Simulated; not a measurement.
# SiGe (P6_3mc): single point with PBE

Aim: the single point of SiGe with PBE.

Program: an electronic-structure code. These are calculated values, not measurements. Logs are shortened: lines on timing, memory, paths and dates and some standing lists are left out, and cuts for length are marked.

### 1 The cell of the first run

It takes space group P6_3mc (No. 186, hexagonal). The conventional cell has a = 3.865 Å, b = 3.865 Å, c = 6.451 Å, α = 90.00°, β = 90.00°, γ = 120.00°. Around Ge (site symmetry 3m) lie 4 Si at 2.37 to 2.41 Å. Si (site symmetry 3m) is surrounded by 4 Ge at 2.37 to 2.41 Å.

The cell comes from a database or a generator and needn't be the stable form of this composition.

### 2 Single point, PBE (strained by -1 %)

Input file input.yaml:

```yaml
crystal:
  lattice:
    - [3.8654067856, 0.0, 0.0]
    - [-1.9327033928, 3.3475404723, 0.0]
    - [0.0, 0.0, 6.450783]
  atoms:
    - { symbol: Ge, position: [0.3333333333, 0.6666666667, 0.000392] }
    - { symbol: Ge, position: [0.6666666667, 0.3333333333, 0.500392] }
    - { symbol: Si, position: [0.3333333333, 0.6666666667, 0.374607] }
    - { symbol: Si, position: [0.6666666667, 0.3333333333, 0.874607] }
hamiltonian:
  xc: pbe
  pseudopotentials: { kind: paw }
kpoints:
  mp_grid: { grid: [6, 6, 3] }
scf:
  occupations: { method: fermi_dirac, width: 0.05 }
output:
  forces: true
  stress: true
  eigenvalues: true
  write_density: true
  write_potential: true
  elf: true
  volumetric_format: npy
```

Potentials or basis: built-in PAW.

Command:

```bash
dft run input.yaml --threads 2 --pin off --max-ram 5632MiB --backend cpu --events-out ev --progress --plain --runs-dir out
```

Output:

```text
Warning: RAYON_NUM_THREADS=2 ignored (pool sized by the plan → 2); use --threads N
Engine: dft, aarch64-unknown-linux-gnu
Pseudopotentials: kind: paw
Pseudopotential: Ge, paw, valence charge 14, recommended cutoff 420 eV (normal), Ge.paw
Pseudopotential: Si, paw, valence charge 4, recommended cutoff 420 eV (normal), Si.paw
Functional definition: PBE
  parameter kappa = 0.804
  parameter beta = 0.06672455060314922
  exchange = pbe_x(kappa = kappa, mu = beta*pi^2/3)
  correlation = pbe_c(beta = beta)
Crystal: 4 atoms, lattice volume = 83.471 Å³
Basis set: ecut = 420 eV, 1665 PW (Γ), exchange–correlation on 54×54×90 points (8 copies of the dense FFT grid, shifted against one another)
Bands: 22, of which v1, the nominal top of the filled ones, is band 18 counted from 1 (17 counted from 0)
Symmetry: 12 space group operations
Space group: P63mc (ITA 186), of the structure as read, at distance tolerance 4.4e-5 Å
k-points: 14 of 108 (time reversal used)
Non-local potential: Ge, projectors of the file, l = 0: 2, l = 1: 2, l = 2: 3, l = 3: 1
Non-local potential: Si, projectors of the file, l = 0: 2, l = 1: 2, l = 2: 2
PAW form: soft (Blöchl's): semilocal exchange-correlation on the pseudo side does not see the compensation charge
PAW one-centre angular grid: Ge, 590 points (default); XC on 64 Gauss nodes
PAW one-centre angular grid: Si, 110 points (default); XC on 64 Gauss nodes
Initial density: superposition of atomic densities (neutral atoms: chi_scale 0, normalization atom), corrected by the library's trained network
Initial wavefunctions: pseudopotential atomic-orbital guess
Functional: x = pbe(κ = 0.804, μ = 0.2195149727645171), c = pbe(β = 0.06672455060314922)
SCF iter   1: F=—  HF=-9861.334182 eV  |F-HF|=—  |Δ(HF+E_count)|=         —  Δρ=1.14e-3  dr2=1.32e-3  ethr=1.77e-3  ⟨swp⟩=5.7  Hψ=1448  notcnv=0
preconditioner: auto → Resta (q_TF=auto, 2.371 Å⁻¹)  ε∞=4.9  [insulator: Δε(μ)=0.463 eV  Ē_g=8.189 eV  σ=0.050 eV  W_gap=0.98  n_scr=22 (ndim 8)  ℏωp=16.3 eV  f_vac=0.009  D(μ)=0.02/eV (n_scr^D=0)  ε∞_Penn≈4.9]
SCF iter   2: F=—  HF=-9861.333239 eV  |F-HF|=—  |Δ(HF+E_count)|=   9.43e-4  Δρ=8.51e-4  dr2=5.27e-4  ethr=3.66e-6  ⟨swp⟩=2.0  Hψ=660  notcnv=0
SCF iter   3: F=—  HF=-9861.333248 eV  |F-HF|=—  |Δ(HF+E_count)|=   8.73e-6  Δρ=3.43e-4  dr2=1.17e-4  ethr=1.46e-6  ⟨swp⟩=2.0  Hψ=550  notcnv=0
SCF iter   4: F=—  HF=-9861.333320 eV  |F-HF|=—  |Δ(HF+E_count)|=   7.23e-5  Δρ=1.38e-4  dr2=1.36e-5  ethr=3.24e-7  ⟨swp⟩=2.0  Hψ=423  notcnv=0
SCF iter   5: F=—  HF=-9861.333296 eV  |F-HF|=—  |Δ(HF+E_count)|=   2.37e-5  Δρ=4.93e-5  dr2=2.05e-6  ethr=3.79e-8  ⟨swp⟩=2.0  Hψ=551  notcnv=0
SCF iter   6: F=-9861.333299 eV  HF=-9861.333299 eV  |F-HF|=2.50e-8  |Δ(HF+E_count)|=   3.03e-6  Δρ=1.12e-5  dr2=4.72e-8  ethr=2.78e-10  ⟨swp⟩=6.9  Hψ=2222  notcnv=0
SCF 1 converged in 6 iterations: F = -9861.333299 eV  dr2 = 4.72e-8
SCF converged after 6 iterations
Free energy (F): -9861.333299 eV
Harris-Foulkes:  -9861.333299 eV  (|F-HF|=2.50e-8)
Internal energy: -9861.332901 eV  (E = F + TS)
E sigma→0 (E₀):  -9861.333100 eV
Entropy (-TS):   -0.000398 eV (-0.099 meV/atom)
Fermi energy:    8.157508 eV
--- Per-component energies (eV) ---
  E_band       = -294.754595
  E_kinetic    = 305.242948
  E_local      = -5273.993254  (includes V_loc(G=0)·N_el)
  E_nonlocal   = 890.592612
  E_hartree    = 2320.298727
  E_xc         = -262.201760
  E_vxc        = -223.693333  (∫ρ·V_xc dr)
  E_paw        = -5066.680796  (= ΣΔE_a)
  E_vpaw       = -633.514714  (= ΣTr[D̂ρ^β])
  E_aug_tail   = 0.000636  (compensation charges beyond the density's cutoff)
  E_ewald      = -2774.592014
  E_smearing   = -0.000398  (= −TS)
  E_closure    = -0.000000  (closes the sum)
  Σ components = -9861.333299   (vs F -9861.333299, Δ=0.00e0)
--- Forces (eV/Å), atoms counted from 1 ---
  atom   1  Ge     0.00000000    -0.00000000     0.13508192
  atom   2  Ge    -0.00000000     0.00000000     0.13508192
  atom   3  Si    -0.00000000    -0.00000000    -0.13507324
  atom   4  Si    -0.00000000     0.00000000    -0.13507324
  max |Σ_I F_I| component: 1.74e-5 eV/Å
--- Stress (GPa, compression-positive) ---
        4.942537      -0.000000       0.000000
        0.000000       4.942537       0.000000
        0.000000       0.000000       2.452376
  P = ⅓ Tr σ = 4.1125 GPa (41.125 kbar)
--- Band table (eV; the first three rows and the last of 14) ---
  k-point 0: bands = ["-16.6070", "-16.6069", "-16.6031", "-16.6031", "-16.6000", "-16.6000", "-16.5766", "-16.5766", "-16.5728", "-16.5728", "-4.8237", "-2.6981", "0.4225", "6.4044", "6.4044", "7.6266", "7.9566", "7.9566", "8.5825", "9.5136", "10.0725", "10.0725"]
  k-point 1: bands = ["-16.6069", "-16.6069", "-16.6024", "-16.6024", "-16.6009", "-16.6009", "-16.5756", "-16.5756", "-16.5737", "-16.5737", "-4.4809", "-3.5320", "1.9480", "4.8951", "6.6855", "6.6855", "7.4113", "7.4113", "8.9343", "9.8911", "10.6177", "10.6177"]
  k-point 2: bands = ["-16.6074", "-16.6054", "-16.6037", "-16.6017", "-16.5991", "-16.5982", "-16.5771", "-16.5758", "-16.5736", "-16.5719", "-4.5044", "-2.3768", "0.5405", "4.4088", "5.7269", "5.8276", "7.1164", "7.4139", "9.2320", "10.0700", "10.8682", "11.0819"]
  k-point 13: bands = ["-16.6065", "-16.6065", "-16.5991", "-16.5966", "-16.5966", "-16.5963", "-16.5747", "-16.5740", "-16.5740", "-16.5726", "-1.5923", "-1.5923", "0.2751", "0.2751", "2.9800", "3.8267", "5.3456", "5.3456", "10.0047", "10.0047", "10.3415", "13.1758"]
```

It took 1.5 s on 2 threads of Arm Neoverse V2, shared host; peak memory 0.31 GiB.

What came out:

* Free energy: -9861.3333 eV
* Pressure: 4.1 GPa
* Largest force: 0.135 eV/Å
* Band gap on the k mesh: 0.46 eV, indirect (least direct gap 0.63 eV)

Forces on the atoms (eV/Å):
```
Ge   0.000  0.000  0.135
Ge   0.000  0.000  0.135
Si   0.000  0.000 -0.135
Si   0.000  0.000 -0.135
```

Stress tensor (GPa, compression positive):
```
4.94 0.00 0.00
0.00 4.94 0.00
0.00 0.00 2.45
```

Levels at points of the mesh, in eV from the valence-band top:
| k point | band 15 | band 16 | band 17 | band 18 | band 19 | band 20 | band 21 | band 22 |
| --- | --- | --- | --- | --- | --- | --- | --- | --- |
| (0.00, 0.00, 0.00) | -1.55 | -0.33 | 0.00 | 0.00 | 0.63 | 1.56 | 2.12 | 2.12 |
| (0.00, -0.50, 0.00) | -4.80 | -3.19 | -3.04 | -1.57 | 0.46 | 2.04 | 3.25 | 3.40 |

Caveat: odd divisions of the mesh miss points on the zone boundary, where band edges often lie, so the gap on the mesh can be too wide. A k mesh can miss the band edges.
